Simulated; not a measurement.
# PdRh: scans of the energy surface, part 3 of 3

The task, for PdRh: relax the cell and disturb the structure and relax it again.

DFT PBE, scalar-relativistic, plane waves, PAW. Earlier steps stand in the parts before.

### Step 11. Relaxation of the disturbed structure

File input.yaml:

```yaml
crystal:
  lattice:
    - [1.1177271393, 1.0352452575, 4.5040757391]
    - [-1.5750245902, 1.3228953999, 4.5936079344]
    - [0.0204636053, -1.2467755728, 4.3515767019]
  atoms:
    - { symbol: Pd, position: [-0.0041421379, 0.0052247258, -0.0008042008] }
    - { symbol: Rh, position: [0.5041421379, 0.4947752742, 0.5008042008] }
basis:
  ecutwfc: 420
kpoints:
  mp_grid: { grid: [12, 12, 12] }
hamiltonian:
  xc: pbe
scf:
  occupations: { method: gaussian, width: 0.15 }
output:
  forces: true
  stress: true
  eigenvalues: true
relax:
  adjacent_minimum: "off"
  f_tol: 0.01
  max_steps: 80
  cell: { stress_tol: 0.1 }
```

Command:

```console
dft run input.yaml --threads 1 --pin off --max-ram 2560MiB --backend cpu --events-out ev --progress --plain --runs-dir out
```

The log of the run:

```text
Warning: RAYON_NUM_THREADS=1 ignored (pool sized by the plan → 1); use --threads N
basis.fft_grid_basis auto: the FFT boxes are laid along the combinations [[1, 0, -1], [-1, 1, 0], [0, 0, 1]] of the cell's own vectors, 2.537, 2.710 and 4.527 Å long. The dense box has 18×20×32 points. Along the cell's own vectors, as sized, it would have 32×36×32, 3.20 times as many. basis.fft_grid_basis: typed keeps the cell's own vectors: state it where this run's energies or levels are differenced outside the engine with another run's, or held beside a run that keeps those vectors.
Engine: dft, x86_64-unknown-linux-gnu
Pseudopotentials: kind: paw
Pseudopotential: Pd, paw, valence charge 18, recommended cutoff 420 eV (normal), Pd.paw
Pseudopotential: Rh, paw, valence charge 17, recommended cutoff 420 eV (normal), Rh.paw
Functional definition: PBE
  parameter kappa = 0.804
  parameter beta = 0.06672455060314922
  exchange = pbe_x(kappa = kappa, mu = beta*pi^2/3)
  correlation = pbe_c(beta = beta)
Crystal: 2 atoms, lattice volume = 28.751 Å³
Basis set: ecut = 420 eV, 555 PW (Γ), FFT grids on a1−a3, −a1+a2, a3, exchange–correlation on 36×40×64 points (8 copies of the dense FFT grid, shifted against one another)
Bands: 22, of which v1, the nominal top of the filled ones, is band 18 counted from 1 (17 counted from 0)
Symmetry: 1 space group operations
Space group: P1 (ITA 1), of the structure as read, at distance tolerance 3.1e-5 Å
k-points: 868 of 1728 (time reversal used)
Non-local potential: Pd, projectors of the file, l = 0: 2, l = 1: 2, l = 2: 2, l = 3: 1
Non-local potential: Rh, projectors of the file, l = 0: 3, l = 1: 2, l = 2: 2, l = 3: 1
PAW form: soft (Blöchl's): semilocal exchange-correlation on the pseudo side does not see the compensation charge
PAW one-centre angular grid: Pd, 590 points (default); XC on 64 Gauss nodes
PAW one-centre angular grid: Rh, 590 points (default); XC on 64 Gauss nodes
Initial density: superposition of atomic densities (neutral atoms: chi_scale 0, normalization atom), corrected by the library's trained network
Initial wavefunctions: pseudopotential atomic-orbital guess
Functional: x = pbe(κ = 0.804, μ = 0.2195149727645171), c = pbe(β = 0.06672455060314922)
SCF iter   1: F=—  HF=-13375.116921 eV  |F-HF|=—  |Δ(HF+E_count)|=         —  Δρ=1.22e-2  dr2=5.72e-2  ethr=1.77e-3  ⟨swp⟩=5.0  Hψ=87359  notcnv=0
preconditioner: auto → Kerker (q_TF=auto, 2.819 Å⁻¹)  [metal: Δε(μ)=0.001 eV  Ē_g=9.138 eV  σ=0.150 eV  W_gap=0.00  n_scr=10 (ndim 8)  ℏωp=30.2 eV  f_vac=0.000  D(μ)=3.79/eV (n_scr^D=52)]
SCF iter   2: F=—  HF=-13375.113585 eV  |F-HF|=—  |Δ(HF+E_count)|=   3.34e-3  Δρ=5.11e-3  dr2=1.30e-2  ethr=1.63e-4  ⟨swp⟩=1.0  Hψ=26040  notcnv=0
SCF iter   3: F=—  HF=-13375.112762 eV  |F-HF|=—  |Δ(HF+E_count)|=   8.23e-4  Δρ=1.09e-3  dr2=6.81e-4  ethr=3.72e-5  ⟨swp⟩=1.0  Hψ=18970  notcnv=0
SCF iter   4: F=—  HF=-13375.112685 eV  |F-HF|=—  |Δ(HF+E_count)|=   7.68e-5  Δρ=2.66e-4  dr2=1.90e-5  ethr=1.95e-6  ⟨swp⟩=1.0  Hψ=18970  notcnv=0
SCF iter   5: F=—  HF=-13375.112691 eV  |F-HF|=—  |Δ(HF+E_count)|=   5.86e-6  Δρ=9.13e-5  dr2=5.09e-6  ethr=5.44e-8  ⟨swp⟩=2.1  Hψ=33321  notcnv=0
SCF iter   6: F=—  HF=-13375.112690 eV  |F-HF|=—  |Δ(HF+E_count)|=   4.60e-7  Δρ=2.92e-5  dr2=1.18e-7  ethr=1.45e-8  ⟨swp⟩=1.0  Hψ=18970  notcnv=0
SCF iter   7: F=-13375.112690 eV  HF=-13375.112690 eV  |F-HF|=6.89e-9  |Δ(HF+E_count)|=   8.08e-9  Δρ=1.14e-5  dr2=1.53e-8  ethr=2.86e-10  ⟨swp⟩=4.6  Hψ=64161  notcnv=0
SCF 1 converged in 7 iterations: F = -13375.112690 eV  dr2 = 1.53e-8
relax step   1: F+E_penalty+E_count = -13375.11269017 eV  Δ(F+E_penalty+E_count) = +0.000e0 eV  max|allowed force component| = 1.242e-1 eV/Å  Δτ_max = 0.0000 Å  P = +12.326 GPa  Ω = 28.751 Å³  (7 SCF iters, dr2 threshold 1.00e-7 eV, accepted)
Crystal: 2 atoms, lattice volume = 30.061 Å³
Basis set: ecut = 420 eV, 583 PW (Γ), FFT grids on a1−a3, −a1+a2, a3, exchange–correlation on 36×40×64 points (8 copies of the dense FFT grid, shifted against one another)
Initial density: handed on by an earlier stage of this run
Initial wavefunctions: those handed on with the density
iter 1 solved again at ethr=3.42e-4 eV; its pass at ethr=3.10e-3 eV (dr2=1.20e-1 eV) is discarded
SCF iter   1: F=—  HF=-13375.332409 eV  |F-HF|=—  |Δ(HF+E_count)|=         —  Δρ=1.62e-2  dr2=1.18e-1  ethr=3.42e-4  ⟨swp⟩=1.0  Hψ=103565  notcnv=0
preconditioner: auto → Kerker (q_TF=auto, 2.798 Å⁻¹)  [metal: Δε(μ)=0.001 eV  Ē_g=8.795 eV  σ=0.150 eV  W_gap=0.00  n_scr=12 (ndim 8)  ℏωp=29.5 eV  f_vac=0.000  D(μ)=4.12/eV (n_scr^D=62)]
SCF iter   2: F=—  HF=-13375.325479 eV  |F-HF|=—  |Δ(HF+E_count)|=   6.93e-3  Δρ=6.96e-3  dr2=2.91e-2  ethr=3.38e-4  ⟨swp⟩=1.0  Hψ=19096  notcnv=0
SCF iter   3: F=—  HF=-13375.323243 eV  |F-HF|=—  |Δ(HF+E_count)|=   2.24e-3  Δρ=1.62e-3  dr2=1.55e-3  ethr=8.32e-5  ⟨swp⟩=1.0  Hψ=19096  notcnv=0
SCF iter   4: F=—  HF=-13375.323029 eV  |F-HF|=—  |Δ(HF+E_count)|=   2.14e-4  Δρ=3.84e-4  dr2=5.05e-5  ethr=4.43e-6  ⟨swp⟩=1.0  Hψ=19097  notcnv=0
SCF iter   5: F=—  HF=-13375.323031 eV  |F-HF|=—  |Δ(HF+E_count)|=   2.45e-6  Δρ=1.22e-4  dr2=7.94e-6  ethr=1.44e-7  ⟨swp⟩=2.3  Hψ=32356  notcnv=0
SCF iter   6: F=—  HF=-13375.323030 eV  |F-HF|=—  |Δ(HF+E_count)|=   7.32e-7  Δρ=4.02e-5  dr2=3.13e-7  ethr=2.27e-8  ⟨swp⟩=1.0  Hψ=19096  notcnv=0
SCF iter   7: F=-13375.323030 eV  HF=-13375.323030 eV  |F-HF|=8.30e-9  |Δ(HF+E_count)|=   2.15e-8  Δρ=9.97e-6  dr2=1.84e-8  ethr=5.71e-10  ⟨swp⟩=4.5  Hψ=67576  notcnv=0
SCF 2 converged in 7 iterations: F = -13375.323030 eV  dr2 = 1.84e-8
relax step   2: F+E_penalty+E_count = -13375.32303028 eV  Δ(F+E_penalty+E_count) = -2.103e-1 eV  max|allowed force component| = 3.695e-2 eV/Å  Δτ_max = 0.0081 Å  P = -0.644 GPa  Ω = 30.061 Å³  energy of the carried Pulay correction = -7.725e-4 eV  (7 SCF iters, dr2 threshold 2.00e-7 eV, accepted)
Crystal: 2 atoms, lattice volume = 29.717 Å³
Basis set: ecut = 420 eV, 581 PW (Γ), FFT grids on a1−a3, −a1+a2, a3, exchange–correlation on 36×40×64 points (8 copies of the dense FFT grid, shifted against one another)
iter 1 solved again at ethr=5.28e-5 eV; its pass at ethr=3.10e-3 eV (dr2=1.85e-2 eV) is discarded
SCF iter   1: F=—  HF=-13375.485405 eV  |F-HF|=—  |Δ(HF+E_count)|=         —  Δρ=1.33e-2  dr2=1.80e-2  ethr=5.28e-5  ⟨swp⟩=1.0  Hψ=109771  notcnv=0
preconditioner: auto → Kerker (q_TF=auto, 2.804 Å⁻¹)  [metal: Δε(μ)=0.001 eV  Ē_g=8.925 eV  σ=0.150 eV  W_gap=0.00  n_scr=14 (ndim 8)  ℏωp=29.7 eV  f_vac=0.000  D(μ)=4.18/eV (n_scr^D=62)]
SCF iter   2: F=—  HF=-13375.481646 eV  |F-HF|=—  |Δ(HF+E_count)|=   3.76e-3  Δρ=5.67e-3  dr2=3.54e-3  ethr=5.15e-5  ⟨swp⟩=1.0  Hψ=19096  notcnv=0
SCF iter   3: F=—  HF=-13375.480926 eV  |F-HF|=—  |Δ(HF+E_count)|=   7.20e-4  Δρ=1.25e-3  dr2=2.05e-4  ethr=1.01e-5  ⟨swp⟩=2.2  Hψ=31618  notcnv=0
SCF iter   4: F=—  HF=-13375.480937 eV  |F-HF|=—  |Δ(HF+E_count)|=   1.12e-5  Δρ=2.59e-4  dr2=7.90e-6  ethr=5.85e-7  ⟨swp⟩=2.0  Hψ=27276  notcnv=0
SCF iter   5: F=—  HF=-13375.480942 eV  |F-HF|=—  |Δ(HF+E_count)|=   4.25e-6  Δρ=7.37e-5  dr2=1.70e-6  ethr=2.26e-8  ⟨swp⟩=2.6  Hψ=34715  notcnv=0
SCF iter   6: F=-13375.480942 eV  HF=-13375.480942 eV  |F-HF|=4.36e-8  |Δ(HF+E_count)|=   2.69e-8  Δρ=3.04e-5  dr2=1.15e-7  ethr=5.71e-10  ⟨swp⟩=3.0  Hψ=71849  notcnv=0
SCF 3 converged in 6 iterations: F = -13375.480942 eV  dr2 = 1.15e-7
relax step   3: F+E_penalty+E_count = -13375.48094160 eV  Δ(F+E_penalty+E_count) = -1.579e-1 eV  max|allowed force component| = 7.933e-3 eV/Å  Δτ_max = 0.0043 Å  P = -1.201 GPa  Ω = 29.717 Å³  energy of the carried Pulay correction = -5.726e-4 eV  (6 SCF iters, dr2 threshold 2.00e-7 eV, accepted)
[... 11 lines left out ...]
relax step   4: F+E_penalty+E_count = -13375.56842902 eV  Δ(F+E_penalty+E_count) = -8.749e-2 eV  max|allowed force component| = 2.582e-3 eV/Å  Δτ_max = 0.0023 Å  P = +1.066 GPa  Ω = 29.153 Å³  energy of the carried Pulay correction = -2.408e-4 eV  (6 SCF iters, dr2 threshold 2.00e-7 eV, accepted)
[... 11 lines left out ...]
relax step   5: F+E_penalty+E_count = -13375.57671615 eV  Δ(F+E_penalty+E_count) = -8.287e-3 eV  max|allowed force component| = 2.899e-4 eV/Å  Δτ_max = 0.0005 Å  P = -0.347 GPa  Ω = 29.285 Å³  energy of the carried Pulay correction = -3.189e-4 eV  (6 SCF iters, dr2 threshold 2.00e-7 eV, accepted)
[... 12 lines left out ...]
relax step   6: F+E_penalty+E_count = -13375.57822636 eV  Δ(F+E_penalty+E_count) = -1.510e-3 eV  max|allowed force component| = 1.011e-4 eV/Å  Δτ_max = 0.0000 Å  P = +0.029 GPa  Ω = 29.244 Å³  energy of the carried Pulay correction = -2.946e-4 eV  (6 SCF iters, dr2 threshold 2.00e-7 eV, accepted)
Basis set: ecut = 420 eV, 555 PW (Γ), FFT grids on a1−a3, −a1+a2, a3, exchange–correlation on 40×40×64 points (8 copies of the dense FFT grid, shifted against one another)
Initial wavefunctions: pseudopotential atomic-orbital guess (no wavefunctions were taken with the density)
iter 1 solved again at ethr=1.26e-7 eV; its pass at ethr=3.10e-3 eV (dr2=4.39e-5 eV) is discarded
SCF iter   1: F=—  HF=-13375.582739 eV  |F-HF|=—  |Δ(HF+E_count)|=         —  Δρ=1.59e-3  dr2=3.81e-5  ethr=1.26e-7  ⟨swp⟩=2.1  Hψ=128198  notcnv=0
preconditioner: auto → Kerker (q_TF=auto, 2.811 Å⁻¹)  [metal: Δε(μ)=0.001 eV  Ē_g=9.095 eV  σ=0.150 eV  W_gap=0.00  n_scr=16 (ndim 8)  ℏωp=29.9 eV  f_vac=0.000  D(μ)=3.84/eV (n_scr^D=60)]
SCF iter   2: F=—  HF=-13375.583646 eV  |F-HF|=—  |Δ(HF+E_count)|=   9.07e-4  Δρ=8.09e-4  dr2=9.63e-6  ethr=1.09e-7  ⟨swp⟩=2.0  Hψ=32487  notcnv=0
SCF iter   3: F=—  HF=-13375.583958 eV  |F-HF|=—  |Δ(HF+E_count)|=   3.13e-4  Δρ=1.01e-4  dr2=3.49e-7  ethr=2.75e-8  ⟨swp⟩=2.1  Hψ=33376  notcnv=0
SCF iter   4: F=—  HF=-13375.583962 eV  |F-HF|=—  |Δ(HF+E_count)|=   3.43e-6  Δρ=8.52e-6  dr2=1.33e-8  ethr=9.98e-10  ⟨swp⟩=2.5  Hψ=26195  notcnv=0
SCF iter   5: F=—  HF=-13375.583962 eV  |F-HF|=—  |Δ(HF+E_count)|=   3.18e-9  Δρ=2.32e-6  dr2=1.51e-9  ethr=3.79e-11  ⟨swp⟩=1.0  Hψ=19098  notcnv=0
SCF iter   6: F=—  HF=-13375.583962 eV  |F-HF|=—  |Δ(HF+E_count)|=  4.93e-10  Δρ=6.10e-7  dr2=1.39e-10  ethr=4.31e-12  ⟨swp⟩=1.0  Hψ=19096  notcnv=0
SCF iter   7: F=-13375.583962 eV  HF=-13375.583962 eV  |F-HF|=1.82e-12  |Δ(HF+E_count)|=  1.82e-12  Δρ=2.16e-7  dr2=4.94e-12  ethr=1.00e-12  ⟨swp⟩=4.0  Hψ=60790  notcnv=0
SCF 7 converged in 7 iterations: F = -13375.583962 eV  dr2 = 4.94e-12
relax step   7: F+E_penalty+E_count = -13375.58396183 eV  Δ(F+E_penalty+E_count) = -5.735e-3 eV  max|allowed force component| = 1.012e-4 eV/Å  Δτ_max = 0.0000 Å  P = +0.510 GPa  Ω = 29.244 Å³  stress off target by 1.30e0 GPa  SCF on the basis re-selected at this cell (its energy is not comparable with the rows above)  (7 SCF iters)
basis re-selected at this cell: Δ(F+E_penalty+E_count) = -5.735e-3 eV, ΔP = +0.481 GPa vs the last step (what re-selecting the basis moved, of the pressure what is left beyond the Pulay correction that the steps carried, after the strain that the cell walked since its last selection, with what the two solves' SCF thresholds leave and, on support functions, any second-order correction that the steps lacked; it is no measure of the basis error at this ecutwfc). The dense FFT grid was sized anew with the basis: this SCF ran on 20×20×32 points, the steps before it on 18×20×32, so part of this shift can come from that change (see relax.cell in the input reference). This SCF's stress stands 1.30e0 GPa from its target on what of the cell is left free (relax.cell.stress_tol is 1.00e-1 GPa) and its largest allowed force component is 1.01e-4 eV/Å (relax.f_tol is 1.00e-2 eV/Å): not within both, so this SCF does not close the relaxation
Crystal: 2 atoms, lattice volume = 29.296 Å³
iter 1 solved again at ethr=5.93e-7 eV; its pass at ethr=3.10e-3 eV (dr2=2.08e-4 eV) is discarded
SCF iter   1: F=—  HF=-13375.584446 eV  |F-HF|=—  |Δ(HF+E_count)|=         —  Δρ=9.02e-4  dr2=8.02e-5  ethr=5.93e-7  ⟨swp⟩=2.0  Hψ=91009  notcnv=0
preconditioner: auto → Kerker (q_TF=auto, 2.810 Å⁻¹)  [metal: Δε(μ)=0.002 eV  Ē_g=9.083 eV  σ=0.150 eV  W_gap=0.01  n_scr=14 (ndim 8)  ℏωp=29.9 eV  f_vac=0.000  D(μ)=3.83/eV (n_scr^D=60)]
SCF iter   2: F=—  HF=-13375.584445 eV  |F-HF|=—  |Δ(HF+E_count)|=   7.26e-7  Δρ=3.86e-4  dr2=1.84e-5  ethr=2.29e-7  ⟨swp⟩=1.0  Hψ=19096  notcnv=0
Step cancelled. What follows is not a result of the run: it is the report of the last solve that finished, which converged after 7 SCF iterations.
Free energy (F): -13375.583962 eV
Harris-Foulkes:  -13375.583962 eV  (|F-HF|=1.82e-12)
Internal energy: -13375.540775 eV  (E = F + TS)
E sigma→0 (E₀):  -13375.562369 eV
Entropy (-TS):   -0.043187 eV (-21.593 meV/atom)
Fermi energy:    20.393218 eV
--- Per-component energies (eV) ---
  E_band       = -243.541943
  E_kinetic    = 1085.612782
  E_local      = -3380.052718  (includes V_loc(G=0)·N_el)
  E_nonlocal   = 571.969247
  E_hartree    = 1284.477862
  E_xc         = -390.206933
  E_vxc        = -489.699457  (∫ρ·V_xc dr)
  E_paw        = -7337.003406  (= ΣΔE_a)
  E_vpaw       = -600.328681  (= ΣTr[D̂ρ^β])
  E_aug_tail   = 0.001127  (compensation charges beyond the density's cutoff)
  E_ewald      = -5210.338737
  E_smearing   = -0.043187  (= −TS)
  E_closure    = 0.000000  (closes the sum)
  Σ components = -13375.583962   (vs F -13375.583962, Δ=0.00e0)
--- Forces (eV/Å), atoms counted from 1 ---
  atom   1  Pd     0.00010115    -0.00001999    -0.00006945
  atom   2  Rh    -0.00010115     0.00001999     0.00006945
  max |Σ_I F_I| component: 3.24e-9 eV/Å
--- Stress (GPa, compression-positive) ---
        0.655920       0.552324      -0.187293
        0.552324       0.634991      -0.282756
       -0.187293      -0.282756       0.238700
  P = ⅓ Tr σ = 0.5099 GPa (5.099 kbar)
--- Band table (eV; the first three rows and the last of 868) ---
  k-point 0: bands = ["-64.0626", "-58.0239", "-29.8854", "-29.5712", "-29.5676", "-25.8604", "-25.6771", "-25.6745", "12.9923", "14.8511", "17.2721", "17.3433", "17.5320", "17.5593", "17.6239", "19.2182", "19.2617", "20.6857", "20.7093", "21.2841", "28.1255", "36.1586"]
  k-point 1: bands = ["-64.0602", "-58.0201", "-29.8817", "-29.5903", "-29.5753", "-25.8576", "-25.7051", "-25.6845", "13.2286", "15.0274", "17.1949", "17.4382", "17.4506", "17.6236", "17.6971", "19.0995", "19.2737", "19.6507", "20.6363", "22.5620", "28.1499", "36.3938"]
  k-point 2: bands = ["-64.0534", "-58.0098", "-29.8717", "-29.6489", "-29.5898", "-25.8499", "-25.7882", "-25.7046", "13.8886", "15.4871", "16.9161", "17.1014", "17.7599", "17.8541", "18.0054", "18.4799", "18.9779", "19.4507", "20.4472", "24.1454", "28.3432", "36.0613"]
  k-point 867: bands = ["-64.0625", "-58.0242", "-29.8720", "-29.5710", "-29.5674", "-25.8801", "-25.6777", "-25.6749", "14.6700", "14.7767", "17.2098", "17.5321", "17.6067", "17.6666", "18.0760", "18.1604", "18.9405", "18.9555", "19.8614", "19.8796", "34.7494", "35.2915"]
End of that report.
Error: SIGTERM received: cancelled by the caller after 2 completed SCF iterations
```

Wall time 12 min (1 thread of Intel Xeon at 2.50GHz (Skylake/Cascade Lake), shared host).

Time ran out before the run ended; nothing from it is used below.

### Step 12. Outcome

The summary covers parts 1 to 3. Changes of volume or cell count from the first structure of part 1.

| quantity | value |
| --- | --- |
| relaxed cell (conventional) | a = 2.750 Å, b = 2.750 Å, c = 13.418 Å, α = 90.00°, β = 90.00°, γ = 120.00° |
| space group (0.01 Å) | R-3m (No. 166) |
| volume | 14.65 Å³/atom |
| formation energy (elements from runs with the same settings, not shown) | +0.08 eV/atom |
| cell sheared at random, sigma 0.1, atoms nudged by 0.01 A | converged, pressure 5.0 GPa, gap on the mesh none (metal) |
| cell sheared at random, sigma 0.06, atoms nudged by 0.01 A | converged, pressure 12.3 GPa, gap on the mesh none (metal) |
| cell sheared at random, sigma 0.06, atoms nudged by 0.01 A; relaxed back | timeout |
| step 5, run with ecutwfc 58.8 Ry, occupations.method tetrahedron_uncorrected, lower_state_search off, width left out (against step 4) | +17.4 meV/atom |
| step 8, run with scf.algorithm density_mixing (against step 7) | 0.0 meV/atom |

**Reading.** The relaxed volume is 1.1 % smaller than at the start. Test of stability by relaxation, step 9: one relaxation did not finish, so whether it returns stays open.
